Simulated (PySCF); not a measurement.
# Am⁵³⁺, Am⁵⁴⁺: ionisation energies in even-tempered 18s14p8d4f3g

Wanted: the ionisation energy of americium, up a ladder of methods.

The numbers are computed with PySCF 2.14.0 (unrestricted determinants in a Gaussian basis, no spin-orbit coupling in the energies), except any that are marked as measured or tabulated.

## (1) Starting point

| Property | Result |
| --- | --- |
| Element | americium (Z = 95) |
| Basis | an even-tempered Gaussian basis (18 s from 7.4 bohr⁻², ratio 2.5; 14 p from 9.7 bohr⁻², ratio 2.5; 8 d from 9.7 bohr⁻², ratio 2.5; 4 f from 43 bohr⁻², ratio 2.7; 3 g from 65 bohr⁻², ratio 2.7) |
| Hamiltonian | the spin-free X2C one-electron Hamiltonian (Gaussian nucleus) |
| State 1 | Am⁵³⁺: [Kr] 4d6, high-spin 5D determinant |
| State 2 | Am⁵⁴⁺: [Kr] 4d5, high-spin 6S determinant |
| Needed too, but not shown | Am⁵⁵⁺ [Kr] 4d4 (5D) |
| Methods | MN15, BP86 |

The outer shells:

Am53+ [Kr] 4d6
```
[Kr] core
4d [↑↓][↑ ][↑ ][↑ ][↑ ]
```

Am54+ [Kr] 4d5
```
[Kr] core
4d [↑ ][↑ ][↑ ][↑ ][↑ ]
```

The runs were made by one driver on top of PySCF. The scripts below sum up each run's settings (the driver also hands on starting orbitals that pick excited configurations, and frozen orbitals as a list rather than a count), and the logs come from the driver's own runs. The driver starts from symmetry-adapted Hartree-Fock orbitals, holds the occupation by maximum overlap and uses a logarithmic radial grid for functionals, so a plain start would take other cycles.

The integrals over 155 functions and the set-up took 1.2 s of CPU time.

## (2) Am⁵³⁺

Level: MN15.

input.py reads:

```python
from pyscf import gto, scf, dft, mp, cc
mol = gto.M(atom="Am 0 0 0", charge=53, spin=4, symmetry="D2h",
            basis=gto.etbs([(0, 18, 7.4, 2.5), (1, 14, 9.7, 2.5), (2, 8, 9.7, 2.5), (3, 4, 43, 2.7), (4, 3, 65, 2.7)]),
            nucmod="G")
mf = dft.UKS(mol, xc="MN15").sfx2c1e()
mf.irrep_nelec = {'Ag': (8, 6), 'B1g': (2, 2), 'B2g': (2, 1), 'B3g': (2, 1), 'B1u': (3, 3), 'B2u': (3, 3), 'B3u': (3, 3)}
mf.kernel()
```

The program printed:

```text
damping factor = 0
level_shift factor = 0
DIIS = <class 'pyscf.scf.diis.CDIIS'>
diis_start_cycle = 1
diis_space = 10
diis_damp = 0
SCF conv_tol = 1e-09
SCF conv_tol_grad = None
number electrons alpha = 23  beta = 19
XC functionals = MN15
    H. S. Yu, X. He, S. L. Li, and D. G. Truhlar.,  Chem. Sci. 7, 5032-5051 (2016)
    H. S. Yu, X. He, S. L. Li, and D. G. Truhlar.,  Chem. Sci. 7, 5032-5051 (2016)
cycle= 1 E= -28359.68143762  delta_E= -0.521  |g|= 2.01  |ddm|= 0.223
cycle= 2 E= -28359.6819037067  delta_E= -0.000466  |g|= 0.0719  |ddm|= 0.00766
cycle= 3 E= -28359.6819139345  delta_E= -1.02e-05  |g|= 0.0101  |ddm|= 0.00201
cycle= 4 E= -28359.6819143661  delta_E= -4.32e-07  |g|= 0.000497  |ddm|= 0.000365
cycle= 5 E= -28359.681914367  delta_E= -8.84e-10  |g|= 2.97e-06  |ddm|= 1.65e-05
converged SCF energy = -28359.681914367  <S^2> = 6.0001449  2S+1 = 5.000058
```

It used 15 s of CPU time after the integrals (shared host).

Orbital energies by shell (radii are means over both spins):

| shell | electrons | mean orbital energy (eV) | spread (eV) | rms radius (bohr) |
| --- | --- | --- | --- | --- |
| 1s β | 1 | -127937.9 | 0 | 0.0145 |
| 1s α | 1 | -127937.3 | 0 | 0.0145 |
| 2s β | 1 | -26309.0 | 0 | 0.0589 |
| 2s α | 1 | -26302.5 | 0 | 0.0589 |
| 2p β | 3 | -22319.7 | 5.196 | 0.0559 |
| 2p α | 3 | -22317.0 | 3.232 | 0.0559 |
| 3s α | 1 | -8676.4 | 0 | 0.150 |
| 3s β | 1 | -8662.2 | 0 | 0.150 |
| 3p α | 3 | -7579.8 | 5.077 | 0.155 |
| 3p β | 3 | -7568.2 | 1.752 | 0.155 |
| 3d α | 5 | -6605.5 | 5.986 | 0.141 |
| 3d β | 5 | -6601.5 | 5.792 | 0.141 |
| 4s β | 1 | -3960.4 | 0 | 0.301 |
| 4s α | 1 | -3950.3 | 0 | 0.301 |
| 4p β | 3 | -3553.6 | 8.344 | 0.320 |
| 4p α | 3 | -3550.6 | 6.295 | 0.320 |
| 4d α | 5 | -3178.5 | 7.681 | 0.319 |
| 4d β | 1 | -3170.1 | 0 | 0.319 |

⟨S²⟩ = 6.000, ⟨L²⟩ = 6.00.

Spin-orbit coupling is strong in this species (close to jj coupling), so the high-spin LS determinant is a model state, not a physical level.

Level: BP86.

input.py, as changed from the run before:

```diff
@@ -4,3 +4,3 @@
             nucmod="G")
-mf = dft.UKS(mol, xc="MN15").sfx2c1e()
+mf = dft.UKS(mol, xc="B88,P86").sfx2c1e()
 mf.irrep_nelec = {'Ag': (8, 6), 'B1g': (2, 2), 'B2g': (2, 1), 'B3g': (2, 1), 'B1u': (3, 3), 'B2u': (3, 3), 'B3u': (3, 3)}
```

The program printed:

```text
damping factor = 0
level_shift factor = 0
DIIS = <class 'pyscf.scf.diis.CDIIS'>
diis_start_cycle = 1
diis_space = 10
diis_damp = 0
SCF conv_tol = 1e-09
SCF conv_tol_grad = None
number electrons alpha = 23  beta = 19
XC functionals = B88,P86
    A. D. Becke.,  Phys. Rev. A 38, 3098 (1988)
    J. P. Perdew.,  Phys. Rev. B 33, 8822 (1986)
cycle= 1 E= -28340.4405196438  delta_E= -0.0431  |g|= 0.0693  |ddm|= 0.045
cycle= 2 E= -28340.4405377487  delta_E= -1.81e-05  |g|= 0.00815  |ddm|= 0.00373
cycle= 3 E= -28340.4405381201  delta_E= -3.71e-07  |g|= 0.000925  |ddm|= 0.000423
cycle= 4 E= -28340.4405381239  delta_E= -3.8e-09  |g|= 9.63e-06  |ddm|= 3.1e-05
cycle= 5 E= -28340.4405381239  delta_E= -3.64e-11  |g|= 2.59e-07  |ddm|= 6.39e-07
converged SCF energy = -28340.4405381239  <S^2> = 6.0000235  2S+1 = 5.0000094
```

CPU time 4.1 s on a shared host, the integrals not counted.

Radial density 4πr²ρ of Am⁵³⁺ at BP86, without picture-change correction:

| r (bohr) | density | spin density |
| --- | --- | --- |
| 0.000328 | 13.2 | 0.000 |
| 0.000552 | 23.9 | 0.000 |
| 0.000929 | 41.5 | -0.001 |
| 0.00156 | 68.4 | -0.001 |
| 0.00263 | 104 | -0.002 |
| 0.00442 | 138 | -0.002 |
| 0.00744 | 149 | -0.001 |
| 0.0125 | 128 | 0.012 |
| 0.0210 | 131 | 0.153 |
| 0.0354 | 185 | 1.237 |
| 0.0595 | 154 | 5.329 |
| 0.100 | 169 | 6.270 |
| 0.168 | 98.3 | 0.733 |
| 0.283 | 71.5 | 18.022 |
| 0.477 | 10.8 | 3.201 |
| 0.802 | 0.0323 | 0.013 |

## (3) Am⁵⁴⁺

Level: MN15.

input.py reads:

```python
from pyscf import gto, scf, dft, mp, cc
mol = gto.M(atom="Am 0 0 0", charge=54, spin=5, symmetry="D2h",
            basis=gto.etbs([(0, 18, 7.4, 2.5), (1, 14, 9.7, 2.5), (2, 8, 9.7, 2.5), (3, 4, 43, 2.7), (4, 3, 65, 2.7)]),
            nucmod="G")
mf = dft.UKS(mol, xc="MN15").sfx2c1e()
mf.irrep_nelec = {'Ag': (8, 6), 'B1g': (2, 1), 'B2g': (2, 1), 'B3g': (2, 1), 'B1u': (3, 3), 'B2u': (3, 3), 'B3u': (3, 3)}
mf.kernel()
```

The program printed:

```text
damping factor = 0
level_shift factor = 0
DIIS = <class 'pyscf.scf.diis.CDIIS'>
diis_start_cycle = 1
diis_space = 10
diis_damp = 0
SCF conv_tol = 1e-09
SCF conv_tol_grad = None
number electrons alpha = 23  beta = 18
XC functionals = MN15
    H. S. Yu, X. He, S. L. Li, and D. G. Truhlar.,  Chem. Sci. 7, 5032-5051 (2016)
    H. S. Yu, X. He, S. L. Li, and D. G. Truhlar.,  Chem. Sci. 7, 5032-5051 (2016)
cycle= 1 E= -28241.9916587114  delta_E= -0.509  |g|= 2.01  |ddm|= 0.22
cycle= 2 E= -28241.9920781018  delta_E= -0.000419  |g|= 0.0708  |ddm|= 0.00617
cycle= 3 E= -28241.9920868247  delta_E= -8.72e-06  |g|= 0.00929  |ddm|= 0.00176
cycle= 4 E= -28241.9920871657  delta_E= -3.41e-07  |g|= 0.000477  |ddm|= 0.000316
cycle= 5 E= -28241.9920871665  delta_E= -8.69e-10  |g|= 2.86e-06  |ddm|= 1.53e-05
converged SCF energy = -28241.9920871665  <S^2> = 8.7501715  2S+1 = 6.0000572
```

CPU time 15 s on a shared host, the integrals not counted.

The occupied shells:

| shell | electrons | mean orbital energy (eV) | spread (eV) | rms radius (bohr) |
| --- | --- | --- | --- | --- |
| 1s β | 1 | -128045.9 | 0 | 0.0145 |
| 1s α | 1 | -128045.1 | 0 | 0.0145 |
| 2s β | 1 | -26418.3 | 0 | 0.0589 |
| 2s α | 1 | -26409.9 | 0 | 0.0589 |
| 2p β | 3 | -22428.1 | 0 | 0.0559 |
| 2p α | 3 | -22424.5 | 0 | 0.0559 |
| 3s α | 1 | -8773.1 | 0 | 0.150 |
| 3s β | 1 | -8754.3 | 0 | 0.150 |
| 3p α | 3 | -7676.0 | 0 | 0.154 |
| 3p β | 3 | -7660.6 | 0 | 0.154 |
| 3d α | 5 | -6703.3 | 0 | 0.141 |
| 3d β | 5 | -6698.0 | 0 | 0.141 |
| 4s β | 1 | -4044.0 | 0 | 0.300 |
| 4s α | 1 | -4030.7 | 0 | 0.300 |
| 4p β | 3 | -3633.3 | 0 | 0.318 |
| 4p α | 3 | -3629.1 | 0 | 0.318 |
| 4d α | 5 | -3257.5 | 0 | 0.317 |

⟨S²⟩ = 8.750, ⟨L²⟩ = 0.00.

The p, d and f levels are scalar averages; spin-orbit coupling splits them strongly at this Z. Spin-orbit coupling is strong in this species (close to jj coupling), so the high-spin LS determinant is a model state, not a physical level.

Level: BP86.

input.py, as changed from the run before:

```diff
@@ -4,3 +4,3 @@
             nucmod="G")
-mf = dft.UKS(mol, xc="MN15").sfx2c1e()
+mf = dft.UKS(mol, xc="B88,P86").sfx2c1e()
 mf.irrep_nelec = {'Ag': (8, 6), 'B1g': (2, 1), 'B2g': (2, 1), 'B3g': (2, 1), 'B1u': (3, 3), 'B2u': (3, 3), 'B3u': (3, 3)}
```

The program printed:

```text
damping factor = 0
level_shift factor = 0
DIIS = <class 'pyscf.scf.diis.CDIIS'>
diis_start_cycle = 1
diis_space = 10
diis_damp = 0
SCF conv_tol = 1e-09
SCF conv_tol_grad = None
number electrons alpha = 23  beta = 18
XC functionals = B88,P86
    A. D. Becke.,  Phys. Rev. A 38, 3098 (1988)
    J. P. Perdew.,  Phys. Rev. B 33, 8822 (1986)
cycle= 1 E= -28222.870830346  delta_E= -0.0405  |g|= 0.0605  |ddm|= 0.0432
cycle= 2 E= -28222.8708399611  delta_E= -9.62e-06  |g|= 0.00673  |ddm|= 0.00315
cycle= 3 E= -28222.8708401951  delta_E= -2.34e-07  |g|= 0.00078  |ddm|= 0.000344
cycle= 4 E= -28222.8708401977  delta_E= -2.59e-09  |g|= 7.1e-06  |ddm|= 2.5e-05
cycle= 5 E= -28222.8708401977  delta_E= -3.64e-11  |g|= 3.06e-07  |ddm|= 6.5e-07
converged SCF energy = -28222.8708401977  <S^2> = 8.7500078  2S+1 = 6.0000026
```

It used 4.1 s of CPU time after the integrals (shared host).

Radial density 4πr²ρ of Am⁵⁴⁺ at BP86, without picture-change correction:

| r (bohr) | density | spin density |
| --- | --- | --- |
| 0.000328 | 13.2 | 0.000 |
| 0.000552 | 23.9 | 0.000 |
| 0.000929 | 41.5 | -0.001 |
| 0.00156 | 68.5 | -0.001 |
| 0.00263 | 104 | -0.002 |
| 0.00442 | 138 | -0.002 |
| 0.00744 | 149 | -0.001 |
| 0.0125 | 128 | 0.015 |
| 0.0210 | 131 | 0.194 |
| 0.0354 | 185 | 1.569 |
| 0.0595 | 153 | 6.749 |
| 0.100 | 168 | 7.895 |
| 0.168 | 98.1 | 0.969 |
| 0.283 | 67.4 | 22.695 |
| 0.477 | 9.72 | 3.865 |
| 0.802 | 0.0276 | 0.015 |

## (4) The energy differences

Ionisation energy: Am⁵³⁺ [Kr] 4d6 (5D) → Am⁵⁴⁺ [Kr] 4d5 (6S).

| method | value (eV) | less the reference (eV) | CPU time, both states (s) |
| --- | --- | --- | --- |
| UHF | 3194.7 | +16.7 |  |
| MN15 | 3202.5 | +24.5 | 29 |
| BP86 | 3199.2 | +21.2 | 8.2 |

Reference: 3178 ± 5 eV (theoretical estimate listed by NIST; NIST Atomic Spectra Database, ionization energies). Spin-orbit coupling is strong in these open shells (close to jj coupling). The scalar numbers leave it out, so it can dominate the gap to the real levels. The tabulated ground level of one species does not belong to the high-spin term computed here, so part of the gap to the reference is the choice of state. For this ion Breit and QED terms and the two-electron picture change, all absent here, are large against electron correlation.

Ionisation energy: Am⁵⁴⁺ [Kr] 4d5 (6S) → Am⁵⁵⁺ [Kr] 4d4 (5D).

| method | value (eV) | less the reference (eV) |
| --- | --- | --- |
| UHF | 3294.0 | +43.0 |
| MN15 | 3290.3 | +39.3 |
| BP86 | 3293.4 | +42.4 |

Reference: 3251 ± 5 eV (theoretical estimate listed by NIST; NIST Atomic Spectra Database, ionization energies). Spin-orbit coupling is strong in these open shells (close to jj coupling). The scalar numbers leave it out, so it can dominate the gap to the real levels. The tabulated ground level of one species does not belong to the high-spin term computed here, so part of the gap to the reference is the choice of state. For this ion Breit and QED terms and the two-electron picture change, all absent here, are large against electron correlation.

The differences also use runs on Am⁵⁵⁺ [Kr] 4d4 (5D), which are not shown here. The runs at UHF are not shown; their differences are listed all the same. Times are CPU seconds on a shared host without the integrals; correlated rows include their Hartree-Fock run, whose time holds the symmetry-adapted start and any spin-orbit constants, while functionals begin from orbitals already made.

## (5) What came out

```
                quantity                                           value
ionisation energy, Am⁵³⁺  UHF 3194.7, BP86 3199.2 eV; reference 3178 ± 5
ionisation energy, Am⁵⁴⁺  UHF 3294.0, BP86 3293.4 eV; reference 3251 ± 5
```

For the first difference the methods span 7.778 eV, from UHF (3194.7) to MN15 (3202.5). The reference is uncertain or not like for like (spin-orbit coupling or other relativistic terms), so no ranking of close methods is drawn. All values hold for this basis alone; no basis-set limit was taken.
